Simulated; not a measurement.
# CsIn3: a trial structure relaxed, part 2 of 3

Where does CsIn3 go from the start given, structure reported for this formula (I-4m2, No. 119)?

DFT PBE, scalar-relativistic, plane waves, PAW. Earlier steps stand in the parts before.

**3. Relaxing cell and atoms**

input.yaml reads:

```yaml
crystal:
  lattice:
    - [-3.5235, 3.5235, 8.4015]
    - [3.5235, -3.5235, 8.4015]
    - [3.5235, 3.5235, -8.4015]
  atoms:
    - { symbol: Cs, position: [0.1278, 0.6278, 0.5] }
    - { symbol: Cs, position: [0.3722, 0.8722, 0.5] }
    - { symbol: Cs, position: [0.0, 0.0, 0.0] }
    - { symbol: In, position: [0.6084, 0.305, 0.6966] }
    - { symbol: In, position: [0.695, 0.3916, 0.3034] }
    - { symbol: In, position: [0.6084, 0.9118, 0.3034] }
    - { symbol: In, position: [0.0882, 0.3916, 0.6966] }
    - { symbol: In, position: [0.5, 0.5, 0.0] }
    - { symbol: In, position: [0.7792, 0.5726, 0.7934] }
    - { symbol: In, position: [0.4274, 0.2208, 0.2066] }
    - { symbol: In, position: [0.7792, 0.9858, 0.2066] }
    - { symbol: In, position: [0.0142, 0.2208, 0.7934] }
basis:
  ecutwfc: 420
kpoints:
  mp_grid: { grid: [8, 8, 8] }
hamiltonian:
  xc: pbe
scf:
  occupations: { method: gaussian, width: 0.02 }
output:
  forces: true
  stress: true
  eigenvalues: true
relax:
  adjacent_minimum: "off"
  f_tol: 0.01
  max_steps: 80
  cell: { stress_tol: 0.05 }
```

Run with:

```sh
dft run input.yaml --threads 4 --pin off --max-ram 10240MiB --backend cpu --events-out ev --progress --plain --runs-dir out
```

The log of the run:

```text
Warning: RAYON_NUM_THREADS=4 ignored (pool sized by the plan → 4); use --threads N
Engine: dft, x86_64-unknown-linux-gnu
Pseudopotentials: kind: paw
Pseudopotential: Cs, paw, valence charge 9, recommended cutoff 420 eV (normal), Cs.paw
Pseudopotential: In, paw, valence charge 13, recommended cutoff 420 eV (normal), In.paw
Functional definition: PBE
  parameter kappa = 0.804
  parameter beta = 0.06672455060314922
  exchange = pbe_x(kappa = kappa, mu = beta*pi^2/3)
  correlation = pbe_c(beta = beta)
Crystal: 12 atoms, lattice volume = 417.220 Å³
Basis set: ecut = 420 eV, 8169 PW (Γ), exchange–correlation on 144×144×144 points (8 copies of the dense FFT grid, shifted against one another)
Bands: 87, of which v1, the nominal top of the filled ones, is band 72 counted from 1 (71 counted from 0)
Symmetry: 8 space group operations
Space group: I-4m2 (ITA 119), of the structure as read, at distance tolerance 7.5e-5 Å
k-points: 59 of 512 (time reversal used)
Non-local potential: Cs, projectors of the file, l = 0: 3, l = 1: 2, l = 2: 2, l = 3: 2
Non-local potential: In, projectors of the file, l = 0: 2, l = 1: 2, l = 2: 2, l = 3: 2
PAW form: soft (Blöchl's): semilocal exchange-correlation on the pseudo side does not see the compensation charge
PAW one-centre angular grid: Cs, 194 points (default); XC on 64 Gauss nodes
PAW one-centre angular grid: In, 590 points (default); XC on 64 Gauss nodes
Initial density: superposition of atomic densities (neutral atoms: chi_scale 0, normalization atom), corrected by the library's trained network
Initial wavefunctions: pseudopotential atomic-orbital guess
Functional: x = pbe(κ = 0.804, μ = 0.2195149727645171), c = pbe(β = 0.06672455060314922)
SCF iter   1: F=—  HF=-67394.537683 eV  |F-HF|=—  |Δ(HF+E_count)|=         —  Δρ=1.21e-3  dr2=1.27e-2  ethr=1.77e-3  ⟨swp⟩=7.7  Hψ=24233  notcnv=0  defer=86
preconditioner: auto → Resta (q_TF=auto, 2.285 Å⁻¹)  ε∞=3.4  [insulator: Δε(μ)=0.043 eV  Ē_g=13.777 eV  σ=0.020 eV  W_gap=0.87  n_scr=78 (ndim 8)  ℏωp=21.4 eV  f_vac=0.001  D(μ)=0.27/eV (n_scr^D=0)  ε∞_Penn≈3.4]
SCF iter   2: F=—  HF=-67394.539841 eV  |F-HF|=—  |Δ(HF+E_count)|=   2.16e-3  Δρ=7.14e-4  dr2=3.64e-3  ethr=8.80e-6  ⟨swp⟩=2.4  Hψ=10604  notcnv=0  defer=501
SCF iter   3: F=—  HF=-67394.540225 eV  |F-HF|=—  |Δ(HF+E_count)|=   3.84e-4  Δρ=2.33e-4  dr2=5.30e-4  ethr=2.53e-6  ⟨swp⟩=2.0  Hψ=5690  notcnv=0  defer=501
SCF iter   4: F=—  HF=-67394.540274 eV  |F-HF|=—  |Δ(HF+E_count)|=   4.89e-5  Δρ=6.88e-5  dr2=5.57e-5  ethr=3.68e-7  ⟨swp⟩=3.0  Hψ=8709  notcnv=0  defer=501
SCF iter   5: F=—  HF=-67394.540307 eV  |F-HF|=—  |Δ(HF+E_count)|=   3.27e-5  Δρ=3.29e-5  dr2=1.38e-5  ethr=3.87e-8  ⟨swp⟩=2.0  Hψ=5479  notcnv=0  defer=501
SCF iter   6: F=—  HF=-67394.540308 eV  |F-HF|=—  |Δ(HF+E_count)|=   1.49e-6  Δρ=1.12e-5  dr2=8.24e-7  ethr=9.59e-9  ⟨swp⟩=2.6  Hψ=7649  notcnv=0  defer=501
SCF iter   7: F=-67394.540308 eV  HF=-67394.540308 eV  |F-HF|=5.59e-9  |Δ(HF+E_count)|=   1.59e-9  Δρ=2.89e-6  dr2=5.80e-8  ethr=6.94e-11  ⟨swp⟩=10.2  Hψ=30489  notcnv=0
SCF 1 converged in 7 iterations: F = -67394.540308 eV  dr2 = 5.80e-8
relax step   1: F+E_penalty+E_count = -67394.54030803 eV  Δ(F+E_penalty+E_count) = +0.000e0 eV  max|allowed force component| = 1.453e-1 eV/Å  Δτ_max = 0.0000 Å  P = +1.945 GPa  Ω = 417.220 Å³  (7 SCF iters, dr2 threshold 1.00e-7 eV, accepted)
Crystal: 12 atoms, lattice volume = 440.137 Å³
Basis set: ecut = 420 eV, 8577 PW (Γ), exchange–correlation on 144×144×144 points (8 copies of the dense FFT grid, shifted against one another)
Initial density: handed on by an earlier stage of this run
Initial wavefunctions: those handed on with the density
iter 1 solved again at ethr=1.90e-5 eV; its pass at ethr=3.10e-3 eV (dr2=2.74e-2 eV) is discarded
SCF iter   1: F=—  HF=-67394.708210 eV  |F-HF|=—  |Δ(HF+E_count)|=         —  Δρ=1.61e-3  dr2=3.08e-2  ethr=1.90e-5  ⟨swp⟩=5.0  Hψ=31945  notcnv=0
preconditioner: auto → Resta (q_TF=auto, 2.265 Å⁻¹)  ε∞=3.3  [insulator: Δε(μ)=0.032 eV  Ē_g=13.693 eV  σ=0.020 eV  W_gap=0.73  n_scr=94 (ndim 8)  ℏωp=20.8 eV  f_vac=0.005  D(μ)=0.69/eV (n_scr^D=0)  ε∞_Penn≈3.3]
SCF iter   2: F=—  HF=-67394.701918 eV  |F-HF|=—  |Δ(HF+E_count)|=   6.29e-3  Δρ=8.96e-4  dr2=2.87e-3  ethr=1.90e-5  ⟨swp⟩=5.1  Hψ=11079  notcnv=0
SCF iter   3: F=—  HF=-67394.701707 eV  |F-HF|=—  |Δ(HF+E_count)|=   2.10e-4  Δρ=3.99e-4  dr2=5.28e-4  ethr=1.99e-6  ⟨swp⟩=2.1  Hψ=5871  notcnv=0
SCF iter   4: F=—  HF=-67394.701801 eV  |F-HF|=—  |Δ(HF+E_count)|=   9.38e-5  Δρ=6.52e-5  dr2=3.18e-5  ethr=3.66e-7  ⟨swp⟩=2.1  Hψ=5901  notcnv=0
SCF iter   5: F=—  HF=-67394.701806 eV  |F-HF|=—  |Δ(HF+E_count)|=   5.15e-6  Δρ=1.96e-5  dr2=2.99e-6  ethr=2.21e-8  ⟨swp⟩=2.0  Hψ=9239  notcnv=0
SCF iter   6: F=-67394.701807 eV  HF=-67394.701807 eV  |F-HF|=8.28e-8  |Δ(HF+E_count)|=   1.01e-6  Δρ=4.55e-6  dr2=1.58e-7  ethr=8.33e-10  ⟨swp⟩=10.5  Hψ=23716  notcnv=0
SCF 2 converged in 6 iterations: F = -67394.701807 eV  dr2 = 1.58e-7
relax step   2: F+E_penalty+E_count = -67394.70180721 eV  Δ(F+E_penalty+E_count) = -1.615e-1 eV  max|allowed force component| = 1.093e-1 eV/Å  Δτ_max = 0.0152 Å  P = +0.423 GPa  Ω = 440.137 Å³  energy of the carried Pulay correction = -3.339e-3 eV  (6 SCF iters, dr2 threshold 1.20e-6 eV, accepted)
Crystal: 12 atoms, lattice volume = 450.052 Å³
Basis set: ecut = 420 eV, 8733 PW (Γ), exchange–correlation on 144×144×144 points (8 copies of the dense FFT grid, shifted against one another)
iter 1 solved again at ethr=3.66e-6 eV; its pass at ethr=3.10e-3 eV (dr2=5.27e-3 eV) is discarded
SCF iter   1: F=—  HF=-67394.721450 eV  |F-HF|=—  |Δ(HF+E_count)|=         —  Δρ=9.37e-4  dr2=6.01e-3  ethr=3.66e-6  ⟨swp⟩=4.0  Hψ=27000  notcnv=0  defer=1
preconditioner: auto → Resta (q_TF=auto, 2.256 Å⁻¹)  ε∞=3.3  [insulator: Δε(μ)=0.029 eV  Ē_g=13.627 eV  σ=0.020 eV  W_gap=0.69  n_scr=94 (ndim 8)  ℏωp=20.6 eV  f_vac=0.007  D(μ)=0.75/eV (n_scr^D=0)  ε∞_Penn≈3.3]
SCF iter   2: F=—  HF=-67394.720127 eV  |F-HF|=—  |Δ(HF+E_count)|=   1.32e-3  Δρ=5.04e-4  dr2=1.08e-3  ethr=3.66e-6  ⟨swp⟩=3.0  Hψ=9213  notcnv=0
SCF iter   3: F=—  HF=-67394.719907 eV  |F-HF|=—  |Δ(HF+E_count)|=   2.20e-4  Δρ=1.51e-4  dr2=1.37e-4  ethr=7.51e-7  ⟨swp⟩=2.0  Hψ=5988  notcnv=0
SCF iter   4: F=—  HF=-67394.719923 eV  |F-HF|=—  |Δ(HF+E_count)|=   1.59e-5  Δρ=2.74e-5  dr2=5.60e-6  ethr=9.51e-8  ⟨swp⟩=2.0  Hψ=5948  notcnv=0
SCF iter   5: F=—  HF=-67394.719924 eV  |F-HF|=—  |Δ(HF+E_count)|=   9.81e-7  Δρ=1.18e-5  dr2=7.65e-7  ethr=5.19e-10  ⟨swp⟩=11.1  Hψ=28040  notcnv=0
SCF iter   6: F=-67394.719924 eV  HF=-67394.719924 eV  |F-HF|=1.57e-8  |Δ(HF+E_count)|=   3.82e-7  Δρ=1.68e-6  dr2=2.10e-8  ethr=5.19e-10  ⟨swp⟩=4.2  Hψ=14707  notcnv=0
SCF 3 converged in 6 iterations: F = -67394.719924 eV  dr2 = 2.10e-8
relax step   3: F+E_penalty+E_count = -67394.71992429 eV  Δ(F+E_penalty+E_count) = -1.812e-2 eV  max|allowed force component| = 4.680e-2 eV/Å  Δτ_max = 0.0201 Å  P = +0.032 GPa  Ω = 450.052 Å³  energy of the carried Pulay correction = -4.696e-3 eV  (6 SCF iters, dr2 threshold 7.47e-7 eV, accepted)
Crystal: 12 atoms, lattice volume = 450.314 Å³
Basis set: ecut = 420 eV, 8717 PW (Γ), exchange–correlation on 144×144×144 points (8 copies of the dense FFT grid, shifted against one another)
iter 1 solved again at ethr=8.78e-8 eV; its pass at ethr=3.10e-3 eV (dr2=1.26e-4 eV) is discarded
SCF iter   1: F=—  HF=-67394.720746 eV  |F-HF|=—  |Δ(HF+E_count)|=         —  Δρ=1.81e-4  dr2=1.26e-4  ethr=8.78e-8  ⟨swp⟩=3.3  Hψ=22161  notcnv=0
preconditioner: auto → Resta (q_TF=auto, 2.256 Å⁻¹)  ε∞=3.3  [insulator: Δε(μ)=0.030 eV  Ē_g=13.600 eV  σ=0.020 eV  W_gap=0.70  n_scr=94 (ndim 8)  ℏωp=20.6 eV  f_vac=0.007  D(μ)=0.73/eV (n_scr^D=0)  ε∞_Penn≈3.3]
SCF iter   2: F=—  HF=-67394.720724 eV  |F-HF|=—  |Δ(HF+E_count)|=   2.19e-5  Δρ=9.49e-5  dr2=2.90e-5  ethr=8.72e-8  ⟨swp⟩=1.9  Hψ=5791  notcnv=0
SCF iter   3: F=—  HF=-67394.720719 eV  |F-HF|=—  |Δ(HF+E_count)|=   5.62e-6  Δρ=1.73e-5  dr2=2.99e-6  ethr=2.01e-8  ⟨swp⟩=2.0  Hψ=6100  notcnv=0
SCF iter   4: F=-67394.720718 eV  HF=-67394.720718 eV  |F-HF|=3.62e-9  |Δ(HF+E_count)|=   4.75e-7  Δρ=4.17e-6  dr2=1.34e-7  ethr=9.51e-11  ⟨swp⟩=7.7  Hψ=28466  notcnv=0
SCF 4 converged in 4 iterations: F = -67394.720718 eV  dr2 = 1.34e-7
relax step   4: F+E_penalty+E_count = -67394.72071837 eV  Δ(F+E_penalty+E_count) = -7.941e-4 eV  max|allowed force component| = 3.939e-3 eV/Å  Δτ_max = 0.0055 Å  P = +0.001 GPa  Ω = 450.314 Å³  energy of the carried Pulay correction = -4.731e-3 eV  (4 SCF iters, dr2 threshold 1.37e-7 eV, accepted)
Initial wavefunctions: pseudopotential atomic-orbital guess (no wavefunctions were taken with the density)
iter 1 solved again at ethr=5.90e-7 eV; its pass at ethr=3.10e-3 eV (dr2=8.49e-4 eV) is discarded
SCF iter   1: F=—  HF=-67394.724840 eV  |F-HF|=—  |Δ(HF+E_count)|=         —  Δρ=9.93e-5  dr2=8.96e-6  ethr=5.90e-7  ⟨swp⟩=4.1  Hψ=37083  notcnv=0
SCF iter   2: F=—  HF=-67394.724875 eV  |F-HF|=—  |Δ(HF+E_count)|=   3.48e-5  Δρ=4.50e-5  dr2=1.68e-6  ethr=6.22e-9  ⟨swp⟩=2.1  Hψ=9122  notcnv=0
SCF iter   3: F=—  HF=-67394.724878 eV  |F-HF|=—  |Δ(HF+E_count)|=   3.19e-6  Δρ=1.10e-5  dr2=1.35e-7  ethr=1.17e-9  ⟨swp⟩=3.0  Hψ=8757  notcnv=0
SCF iter   4: F=—  HF=-67394.724879 eV  |F-HF|=—  |Δ(HF+E_count)|=   1.89e-7  Δρ=4.87e-7  dr2=1.78e-9  ethr=9.39e-11  ⟨swp⟩=2.9  Hψ=8909  notcnv=0
SCF iter   5: F=—  HF=-67394.724879 eV  |F-HF|=—  |Δ(HF+E_count)|=  8.15e-10  Δρ=1.90e-7  dr2=2.42e-10  ethr=1.00e-12  ⟨swp⟩=6.8  Hψ=21385  notcnv=0
SCF iter   6: F=-67394.724879 eV  HF=-67394.724879 eV  |F-HF|=1.46e-11  |Δ(HF+E_count)|=  5.82e-11  Δρ=5.96e-8  dr2=2.43e-11  ethr=1.00e-12  ⟨swp⟩=4.9  Hψ=18235  notcnv=0
SCF 5 converged in 6 iterations: F = -67394.724879 eV  dr2 = 2.43e-11
relax step   5: F+E_penalty+E_count = -67394.72487851 eV  Δ(F+E_penalty+E_count) = -4.160e-3 eV  max|allowed force component| = 3.955e-3 eV/Å  Δτ_max = 0.0000 Å  P = -0.006 GPa  Ω = 450.314 Å³  stress off target by 1.05e-2 GPa  SCF on the basis re-selected at this cell (its energy is not comparable with the rows above)  (6 SCF iters)
basis re-selected at this cell: Δ(F+E_penalty+E_count) = -4.160e-3 eV, ΔP = -0.007 GPa vs the last step (what re-selecting the basis moved, of the pressure what is left beyond the Pulay correction that the steps carried, after the strain that the cell walked since its last selection, with what the two solves' SCF thresholds leave and, on support functions, any second-order correction that the steps lacked; it is no measure of the basis error at this ecutwfc). This SCF's stress stands 1.05e-2 GPa from its target on what of the cell is left free (relax.cell.stress_tol is 5.00e-2 GPa) and its largest allowed force component is 3.95e-3 eV/Å (relax.f_tol is 1.00e-2 eV/Å): within both
SCF converged after 6 iterations
Free energy (F): -67394.724879 eV
Harris-Foulkes:  -67394.724879 eV  (|F-HF|=1.46e-11)
Internal energy: -67394.724733 eV  (E = F + TS)
E sigma→0 (E₀):  -67394.724806 eV
Entropy (-TS):   -0.000145 eV (-0.012 meV/atom)
Fermi energy:    7.214212 eV
--- Per-component energies (eV) ---
  E_band       = -688.075843
  E_kinetic    = 2604.410706
  E_local      = -14653.137558  (includes V_loc(G=0)·N_el)
  E_nonlocal   = 3383.880595
  E_hartree    = 6010.684459
  E_xc         = -2462.518708
  E_vxc        = -1274.619350  (∫ρ·V_xc dr)
  E_paw        = -52579.382337  (= ΣΔE_a)
  E_vpaw       = -2769.979372  (= ΣTr[D̂ρ^β])
  E_aug_tail   = 0.000229  (compensation charges beyond the density's cutoff)
  E_ewald      = -9698.662119
  E_smearing   = -0.000145  (= −TS)
  E_closure    = 0.000000  (closes the sum)
  Σ components = -67394.724879   (vs F -67394.724879, Δ=0.00e0)
--- Forces (eV/Å), atoms counted from 1 ---
  atom   1  Cs    -0.00000000     0.00000000    -0.00188257
  atom   2  Cs     0.00000000     0.00000000     0.00188257
  atom   3  Cs     0.00000000     0.00000000     0.00000000
  atom   4  In    -0.00061641     0.00000000    -0.00161900
  atom   5  In     0.00000000     0.00061641     0.00161900
  atom   6  In     0.00061641     0.00000000    -0.00161900
  atom   7  In     0.00000000    -0.00061641     0.00161900
  atom   8  In     0.00000000     0.00000000     0.00000000
  atom   9  In     0.00395465    -0.00000000    -0.00064141
  atom  10  In     0.00000000    -0.00395465     0.00064141
  atom  11  In    -0.00395465     0.00000000    -0.00064141
  atom  12  In     0.00000000     0.00395465     0.00064141
  max |Σ_I F_I| component: 1.97e-16 eV/Å
--- Stress (GPa, compression-positive) ---
       -0.003475       0.000000       0.000000
        0.000000      -0.003475       0.000000
        0.000000       0.000000      -0.010479
  P = ⅓ Tr σ = -0.0058 GPa (-0.058 kbar)
--- Band table (eV; the first three rows and the last of 59) ---
  k-point 0: bands = ["-15.8719", "-15.8097", "-15.7978", "-7.6719", "-7.6522", "-7.6063", "-7.5938", "-7.5938", "-7.5936", "-7.4989", "-7.4914", "-7.4504", "-7.4504", "-7.4463", "-7.4438", "-7.4438", "-7.4316", "-7.4186", "-7.4186", "-7.3895", "-7.3891", "-7.3793", "-7.3691", "-7.3691", "-7.3490", "-7.3189", "-7.2650", "-7.2650", "-7.2491", "-7.2434", "-7.1984", "-7.1812", "-7.1531", "-7.1531", "-7.1376", "-7.1246", "-7.1239", "-7.1239", "-7.1140", "-7.0818", "-7.0818", "-7.0690", "-7.0633", "-7.0470", "-7.0103", "-7.0103", "-6.9256", "-6.9256", "-2.9549", "-2.9549", "-2.9076", "-2.7374", "-2.6386", "-2.6386", "-2.5246", "-2.4606", "-2.4606", "-1.1704", "0.8272", "1.0259", "2.2108", "2.2108", "2.4033", "3.5011", "3.8316", "3.8316", "5.2147", "5.6856", "6.2107", "6.3396", "6.8303", "6.8303", "7.3762", "7.9838", "7.9838", "8.2548", "8.2548", "8.3376", "8.4554", "9.0048", "9.6609", "9.8137", "10.4420", "10.4420", "10.5821", "10.7794", "11.4714"]
  k-point 1: bands = ["-15.8691", "-15.8097", "-15.8006", "-7.6807", "-7.6579", "-7.6207", "-7.5890", "-7.5726", "-7.5677", "-7.5143", "-7.4974", "-7.4592", "-7.4585", "-7.4538", "-7.4476", "-7.4437", "-7.4269", "-7.4248", "-7.4161", "-7.3777", "-7.3737", "-7.3667", "-7.3653", "-7.3644", "-7.3311", "-7.3202", "-7.2701", "-7.2640", "-7.2582", "-7.2403", "-7.2012", "-7.1839", "-7.1659", "-7.1499", "-7.1448", "-7.1355", "-7.1254", "-7.1190", "-7.1043", "-7.0837", "-7.0818", "-7.0642", "-7.0636", "-7.0525", "-7.0078", "-7.0070", "-6.9336", "-6.9307", "-2.9733", "-2.9628", "-2.8761", "-2.7525", "-2.6516", "-2.6327", "-2.5187", "-2.4783", "-2.4523", "-1.0896", "0.8536", "1.0042", "1.7675", "1.9403", "2.9338", "3.5910", "3.7662", "3.9105", "5.5329", "5.8710", "6.0661", "6.3221", "6.5082", "6.7700", "7.7537", "7.8002", "8.0484", "8.1609", "8.1784", "8.6118", "8.6157", "9.3386", "9.8978", "10.0580", "10.2954", "10.3024", "10.5471", "10.5827", "10.7226"]
  k-point 2: bands = ["-15.8611", "-15.8097", "-15.8087", "-7.6945", "-7.6787", "-7.6082", "-7.5633", "-7.5518", "-7.5453", "-7.5306", "-7.5015", "-7.4941", "-7.4778", "-7.4608", "-7.4511", "-7.4485", "-7.4150", "-7.4132", "-7.4059", "-7.3796", "-7.3654", "-7.3497", "-7.3437", "-7.3405", "-7.3126", "-7.3026", "-7.2806", "-7.2688", "-7.2613", "-7.2358", "-7.2097", "-7.1925", "-7.1833", "-7.1589", "-7.1530", "-7.1376", "-7.1290", "-7.1195", "-7.1027", "-7.0904", "-7.0859", "-7.0641", "-7.0637", "-7.0488", "-7.0037", "-6.9997", "-6.9559", "-6.9397", "-2.9913", "-2.9754", "-2.8243", "-2.7897", "-2.6734", "-2.6271", "-2.5226", "-2.4957", "-2.4380", "-0.8974", "0.8772", "0.9054", "1.3877", "1.6088", "3.2239", "3.3543", "4.1106", "4.4903", "5.7170", "5.8856", "5.9654", "6.2647", "6.6168", "6.7588", "7.6040", "7.9358", "8.0741", "8.3247", "8.4178", "9.0414", "9.1414", "9.3185", "9.5754", "9.9358", "10.1390", "10.2522", "10.2570", "10.3490", "10.5034"]
  k-point 58: bands = ["-15.8607", "-15.8360", "-15.7826", "-7.6745", "-7.6665", "-7.5826", "-7.5826", "-7.5681", "-7.5669", "-7.5105", "-7.4912", "-7.4879", "-7.4849", "-7.4849", "-7.4651", "-7.4438", "-7.4438", "-7.4308", "-7.3991", "-7.3991", "-7.3749", "-7.3703", "-7.3703", "-7.3356", "-7.3299", "-7.3013", "-7.2767", "-7.2637", "-7.2637", "-7.2130", "-7.1988", "-7.1720", "-7.1651", "-7.1522", "-7.1522", "-7.1180", "-7.1077", "-7.1077", "-7.0950", "-7.0885", "-7.0802", "-7.0802", "-7.0792", "-7.0365", "-7.0271", "-7.0271", "-6.9236", "-6.9236", "-2.9652", "-2.9652", "-2.9099", "-2.7157", "-2.6113", "-2.6113", "-2.5716", "-2.4776", "-2.4776", "-0.9496", "-0.0196", "2.0322", "2.1894", "2.1894", "2.7063", "2.9815", "4.0188", "4.0188", "4.6054", "5.6946", "5.9738", "5.9738", "6.1662", "6.3890", "7.4754", "8.2422", "8.2422", "8.4171", "8.6420", "9.4015", "9.9238", "9.9238", "10.2018", "10.3764", "10.3764", "10.5386", "10.5386", "10.6580", "10.6933"]
--- Relaxed structure (4 steps of the walk, 4 accepted, 1 SCFs on fresh bases) ---
  F+E_penalty+E_count = -67394.72487851 eV   max|allowed force component| = 3.955e-3 eV/Å   (the final SCF, on the basis selected at the relaxed cell)
  cell:  # Å, volume = 450.3141 Å³
    - [-3.6194619516891624, 3.6194619516891624, 8.59344930076548]
    - [3.6194619516891624, -3.6194619516891624, 8.59344930076548]
    - [3.6194619516891624, 3.6194619516891624, -8.59344930076548]
  atoms:
    - { symbol: Cs, position: [0.12703000807070686, 0.627030008070707, 0.5000000000000001] }
    - { symbol: Cs, position: [0.3729699919292931, 0.8729699919292933, 0.5000000000000001] }
    - { symbol: Cs, position: [-5.63114795334937e-20, 1.5486592529307792e-20, 1.0256867437542212e-20] }
    - { symbol: In, position: [0.6083818747589369, 0.3050661483884854, 0.6966842736295488] }
    - { symbol: In, position: [0.6949338516115146, 0.39161812524106326, 0.3033157263704514] }
    - { symbol: In, position: [0.6083818747589368, 0.9116976011293881, 0.30331572637045134] }
    - { symbol: In, position: [0.08830239887061196, 0.39161812524106326, 0.6966842736295487] }
    - { symbol: In, position: [0.5, 0.5, 1.0256867437544041e-20] }
    - { symbol: In, position: [0.7791361122365792, 0.5718521002705413, 0.7927159880339621] }
    - { symbol: In, position: [0.42814789972945866, 0.22086388776342075, 0.20728401196603788] }
    - { symbol: In, position: [0.7791361122365793, 0.9864201242026172, 0.20728401196603788] }
    - { symbol: In, position: [0.013579875797382956, 0.2208638877634208, 0.7927159880339621] }
```

Run time: 4.7 min. Hardware: 4 threads of Intel Xeon 6975P-C (Granite Rapids), shared host; peak memory 2.3 GiB.

Relaxation path:

```
step  E - E(step 1) (eV/cell)  largest force component (eV/Å)  pressure (GPa)  volume (Å³)
   1                   0.0000                          0.1453            1.95       417.22
   2                  -0.1615                          0.1093            0.42       440.14
   3                  -0.1796                          0.0468            0.03       450.05
   4                  -0.1804                          0.0039            0.00       450.31
   5                  -0.1846                          0.0040           -0.01       450.31
```

Step 1 is the start. Step 5 repeats the geometry before it on a plane-wave basis chosen anew for that cell, so its energy need not be comparable with the rows above.

Lengths and angles in the start's conventional setting:

|  | before | after | change |
| --- | --- | --- | --- |
| a (Å) | 7.047 | 7.239 | +2.7 % |
| b (Å) | 7.047 | 7.239 | +2.7 % |
| c (Å) | 16.803 | 17.187 | +2.3 % |
| volume (Å³/atom) | 34.77 | 37.53 | +7.9 % |
| shortest distance (Å) | 2.771 | 2.848 | +2.8 % |
| space group (0.01 Å) | I-4m2 | I-4m2 | same |

Forces and stress were held to the start's 8 operations: a distortion of lower symmetry was not tested.

(Continued in part 3 of 3.)
